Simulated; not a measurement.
# F₄H₂O₂W: one molecule under many settings, part 2 of 2

Gaussian basis; the settings change from run to run. The steps go on from the part before.

**6. wPBEh/def2-SVP**

This run has atoms shaken by 0.08 Å.

in.yaml

```yaml
crystal:
  periodic: [false, false, false]
  atoms:
    - {symbol: O, position_ang: [-0.822360, -1.457345, 0.068020]}
    - {symbol: W, position_ang: [0.029022, 0.293749, -0.046300]}
    - {symbol: O, position_ang: [1.162229, -0.022736, 1.178889]}
    - {symbol: F, position_ang: [-1.232544, 0.400960, -1.535207]}
    - {symbol: F, position_ang: [0.727262, 1.761163, -0.409754]}
    - {symbol: F, position_ang: [-1.305140, 1.031751, 1.028343]}
    - {symbol: F, position_ang: [1.187209, -0.639772, -1.469826]}
    - {symbol: H, position_ang: [-1.554383, -1.942029, -0.281527]}
    - {symbol: H, position_ang: [1.814465, 0.395360, 1.629493]}
basis:
  gaussian: {orbitals: def2-SVP}
hamiltonian: {xc: {name: wPBEh}}
output: {forces: true}
```

Run with:

```console
$ dft run in.yaml --threads 4 --pin off --events-out ev --progress --plain --max-ram 11315MiB
```

What it wrote:

```text
Functional definition: wPBEh
  name "wPBEh"
  cite "Heyd, Scuseria & Ernzerhof, J. Chem. Phys. 118, 8207 (2003) doi:10.1063/1.1564060"
  cite "Krukau, Vydrov, Izmaylov & Scuseria, J. Chem. Phys. 125, 224106 (2006) doi:10.1063/1.2404663"
  cite "Heyd & Scuseria, J. Chem. Phys. 120, 7274 (2004) doi:10.1063/1.1668634"
  cite "Ernzerhof & Perdew, J. Chem. Phys. 109, 3313 (1998) doi:10.1063/1.476928"
  cite "Perdew, Burke & Ernzerhof, Phys. Rev. Lett. 77, 3865 (1996) doi:10.1103/PhysRevLett.77.3865"
  parent pbe
  parameter a = 0.25
  parameter omega = 0.11/bohr
  exchange = wpbe_x - a*pbe_x_sr(omega) + a*exact_x_sr(omega)
  correlation = pbe_c
1183 factors; integrals over basis functions are off by at most 8.7e-4 eV
98 factors; integrals over basis functions are off by at most 4.1e-7 eV
mean field evaluation 1: about -16781.4397 eV, gradient 1.0e2 eV
mean field evaluation 2: about -16546.6516 eV, gradient 3.2e2 eV
mean field evaluation 4: about -16797.9153 eV, gradient 2.4e1 eV
mean field evaluation 8: about -16798.8592 eV, gradient 1.1e0 eV
mean field evaluation 16: about -16799.1261 eV, gradient 4.5e-3 eV
mean field -16799.12612276 eV, -617.3564981548 hartree, gradient 3.1e-5 eV, S^2 0.000000; 0 other end points of the search recorded, 0 dependent functions left out
the calculation of the forces begins
reference -16799.12619605 eV, -617.3565008482 hartree; 34, 34 occupied and 92, 92 virtual orbitals, 1183 factors
Total energy: -16799.12619605 eV, -617.3565008482 hartree
Atom 0 at    -0.822360    -1.457345     0.068020 Å, force     1.805749     2.277059     1.315057 eV/Å
Atom 1 at     0.029022     0.293749    -0.046300 Å, force   -10.197152   -13.067943    -7.191952 eV/Å
Atom 2 at     1.162229    -0.022736     1.178889 Å, force     1.381849    -2.728094     2.971153 eV/Å
Atom 3 at    -1.232544     0.400960    -1.535207 Å, force     1.100814     1.011017     0.927447 eV/Å
Atom 4 at     0.727262     1.761163    -0.409754 Å, force     3.697294     8.879579    -2.497024 eV/Å
Atom 5 at    -1.305140     1.031751     1.028343 Å, force     0.555946     0.267725    -0.014031 eV/Å
Atom 6 at     1.187209    -0.639772    -1.469826 Å, force    -1.383512     2.034221     2.438180 eV/Å
Atom 7 at    -1.554383    -1.942029    -0.281527 Å, force    -0.640485    -0.353304    -0.582305 eV/Å
Atom 8 at     1.814465     0.395360     1.629493 Å, force     3.679495     1.679741     2.633477 eV/Å
Dipole moment:     0.405493     0.197074     0.860966 e Å
```

It took 2.4 s on 4 threads of Arm Neoverse V2, shared host.

Largest force 18.069 eV/Å, dipole 4.67 D.

**7. BLYP/def2-mTZVP**

This run has D4 dispersion.

in.yaml

```yaml
crystal:
  periodic: [false, false, false]
  atoms:
    - {symbol: O, position_ang: [-0.840661, -1.459543, 0.089669]}
    - {symbol: W, position_ang: [-0.039114, 0.179597, -0.157302]}
    - {symbol: O, position_ang: [1.167394, -0.029752, 1.217212]}
    - {symbol: F, position_ang: [-1.193469, 0.535029, -1.573404]}
    - {symbol: F, position_ang: [0.667007, 1.860877, -0.529891]}
    - {symbol: F, position_ang: [-1.263501, 1.022187, 0.955627]}
    - {symbol: F, position_ang: [1.153167, -0.514671, -1.399941]}
    - {symbol: H, position_ang: [-1.537458, -2.013474, -0.264442]}
    - {symbol: H, position_ang: [1.886644, 0.419760, 1.662482]}
basis:
  gaussian: {orbitals: def2-mTZVP}
hamiltonian: {xc: {name: BLYP}, dispersion: d4}
```

Launched as before.

What it wrote:

```text
Functional definition: BLYP
  name "BLYP"
  cite "Becke, Phys. Rev. A 38, 3098 (1988) doi:10.1103/PhysRevA.38.3098"
  cite "Lee, Yang & Parr, Phys. Rev. B 37, 785 (1988) doi:10.1103/PhysRevB.37.785"
  parameter beta = 0.0042
  parameter a = 0.04918
  parameter b = 0.132
  parameter c = 0.2533
  parameter d = 0.349
  exchange = b88_x(beta = beta)
  correlation = lyp_c(a = a, b = b, c = c, d = d)
1306 factors; their error is unknown
mean field evaluation 1: about -16806.3877 eV, gradient 1.3e2 eV
mean field evaluation 2: about -16516.7146 eV, gradient 3.8e2 eV
mean field evaluation 4: about -16824.3602 eV, gradient 6.6e1 eV
mean field evaluation 8: about -16831.4568 eV, gradient 1.1e0 eV
mean field evaluation 16: about -16831.4481 eV, gradient 4.3e-3 eV
mean field -16831.44812394 eV, -618.5443097897 hartree, gradient 7.5e-5 eV, S^2 0.000000; 0 other end points of the search recorded, 0 dependent functions left out
reference -16831.44848174 eV, -618.5443229384 hartree; 34, 34 occupied and 132, 132 virtual orbitals, 1306 factors
Total energy: -16831.90180947 eV, -618.5609824253 hartree
```

Run time: 2 s. Hardware: 4 threads of Arm Neoverse V2, shared host.

**8. CAM-B3LYP/x2c-TZVPPall**

This run has D3(BJ) with three-body dispersion, high accuracy.

in.yaml, as its differences from that of step 7:

```diff
@@ -13,3 +13,5 @@
 basis:
-  gaussian: {orbitals: def2-mTZVP}
-hamiltonian: {xc: {name: BLYP}, dispersion: d4}
+  gaussian: {orbitals: x2c-TZVPPall}
+hamiltonian: {xc: {name: CAM-B3LYP}, dispersion: d3bjatm}
+accuracy: high
+output: {forces: true}
```

Same command.

What it wrote:

```text
Functional definition: CAM-B3LYP
  name "CAM-B3LYP"
  cite "Yanai, Tew & Handy, Chem. Phys. Lett. 393, 51 (2004) doi:10.1016/j.cplett.2004.06.011"
  cite "Iikura, Tsuneda, Yanai & Hirao, J. Chem. Phys. 115, 3540 (2001) doi:10.1063/1.1383587"
  cite "Becke, Phys. Rev. A 38, 3098 (1988) doi:10.1103/PhysRevA.38.3098"
  cite "Lee, Yang & Parr, Phys. Rev. B 37, 785 (1988) doi:10.1103/PhysRevB.37.785"
  cite "Vosko, Wilk & Nusair, Can. J. Phys. 58, 1200 (1980) doi:10.1139/p80-159"
  parameter alpha = 0.19
  parameter beta = 0.46
  parameter omega = 0.33/bohr
  parameter ac = 0.81
  # Exact exchange under (alpha + beta erf(omega r))/r, Becke's under what is left of 1/r.
  exchange = (1 - alpha - beta)*b88_x + beta*b88_x_sr(omega) + alpha*exact_x + beta*exact_x_lr(omega)
  correlation = (1 - ac)*vwn5_c + ac*lyp_c
5288 factors; integrals over basis functions are off by at most 4.7e-8 eV
565 factors; integrals over basis functions are off by at most 1.2e-8 eV
mean field evaluation 1: about -454368.7806 eV, gradient 1.2e2 eV
mean field evaluation 2: about -454266.6589 eV, gradient 3.0e2 eV
mean field evaluation 4: about -454387.4485 eV, gradient 1.5e1 eV
mean field evaluation 8: about -454387.8808 eV, gradient 1.4e0 eV
mean field evaluation 16: about -454387.8844 eV, gradient 4.9e-4 eV
mean field -454387.88437757 eV, -16698.4467557055 hartree, gradient 4.6e-8 eV, S^2 0.000000; 0 other end points of the search recorded, 0 dependent functions left out
the calculation of the forces begins
reference -454387.88440113 eV, -16698.4467565712 hartree; 64, 64 occupied and 247, 247 virtual orbitals, 5288 factors
Total energy: -454388.04077167 eV, -16698.4525030827 hartree
Relativity: scalar
Atom 0 at    -0.840661    -1.459543     0.089669 Å, force     0.089328     0.168622    -0.018346 eV/Å
Atom 1 at    -0.039114     0.179597    -0.157302 Å, force     0.023393    -0.104606     0.092219 eV/Å
Atom 2 at     1.167394    -0.029752     1.217212 Å, force    -0.129409     0.012330    -0.140832 eV/Å
Atom 3 at    -1.193469     0.535029    -1.573404 Å, force     0.068675    -0.008336     0.075900 eV/Å
Atom 4 at     0.667007     1.860877    -0.529891 Å, force    -0.047014    -0.091126     0.011234 eV/Å
Atom 5 at    -1.263501     1.022187     0.955627 Å, force     0.090584    -0.054686    -0.092033 eV/Å
Atom 6 at     1.153167    -0.514671    -1.399941 Å, force    -0.092086     0.061501     0.086053 eV/Å
Atom 7 at    -1.537458    -2.013474    -0.264442 Å, force     0.002969     0.011224    -0.004265 eV/Å
Atom 8 at     1.886644     0.419760     1.662482 Å, force    -0.006441     0.005076    -0.009931 eV/Å
Dipole moment:     0.110406    -0.497937     0.438144 e Å
```

It took 52 s on 4 threads of Arm Neoverse V2, shared host; peak memory 3.9 GiB.

Largest force 0.192 eV/Å, dipole 3.23 D.

**9. All runs side by side**

| level | charge | multiplicity | geometry | functions | energy (eV) | time |
| --- | --- | --- | --- | --- | --- | --- |
| revPBE0/ANO-RCC-VTZP | 0 | 3 | shaken, point charge | 312 | -454349.798 | 2.7 min |
| r2SCAN0/ANO-RCC-VTZP | 0 | 1 | shaken, point charge | 312 | -454347.082 | 1.7 min |
| BLYP/def2-mTZVPP | 0 | 1 | relaxed | 190 | -16832.357 | 2.2 s |
| LC-wPBE/def2-mTZVP | 0 | 1 | shaken | 166 | -16819.676 | 3.1 s |
| wPBEh/def2-SVP | 0 | 1 | shaken | 126 | -16799.126 | 2.4 s |
| BLYP/def2-mTZVP | 0 | 1 | relaxed | 166 | -16831.902 | 2 s |
| CAM-B3LYP/x2c-TZVPPall | 0 | 1 | relaxed | 311 | -454388.041 | 52 s |

**10. What came out**

This closing draws on all 2 parts.

| quantity | value |
| --- | --- |
| runs | 7 |
| quickest | BLYP/def2-mTZVP, 2 s |
| slowest | revPBE0/ANO-RCC-VTZP, 2.7 min |
| spread of total energies, same state and geometry | 437556.1 eV |

revPBE0/ANO-RCC-VTZP took 82 times as long as BLYP/def2-mTZVP. The jobs differ in tasks and options as well as level. The totals spread over 437556 eV; they can't be compared across methods or bases. Some of these runs are scalar-relativistic and others not, which shifts the totals of all-electron atoms past neon by several eV an atom and more; core potentials, where a basis has them, take the core out of the total altogether. At the PBE0-D4/def2-TZVP geometry and in the same state, the sound runs without point charges leave forces up to 0.19 eV/Å (CAM-B3LYP/x2c-TZVPPall), against 24.3 eV/Å where the atoms were moved.
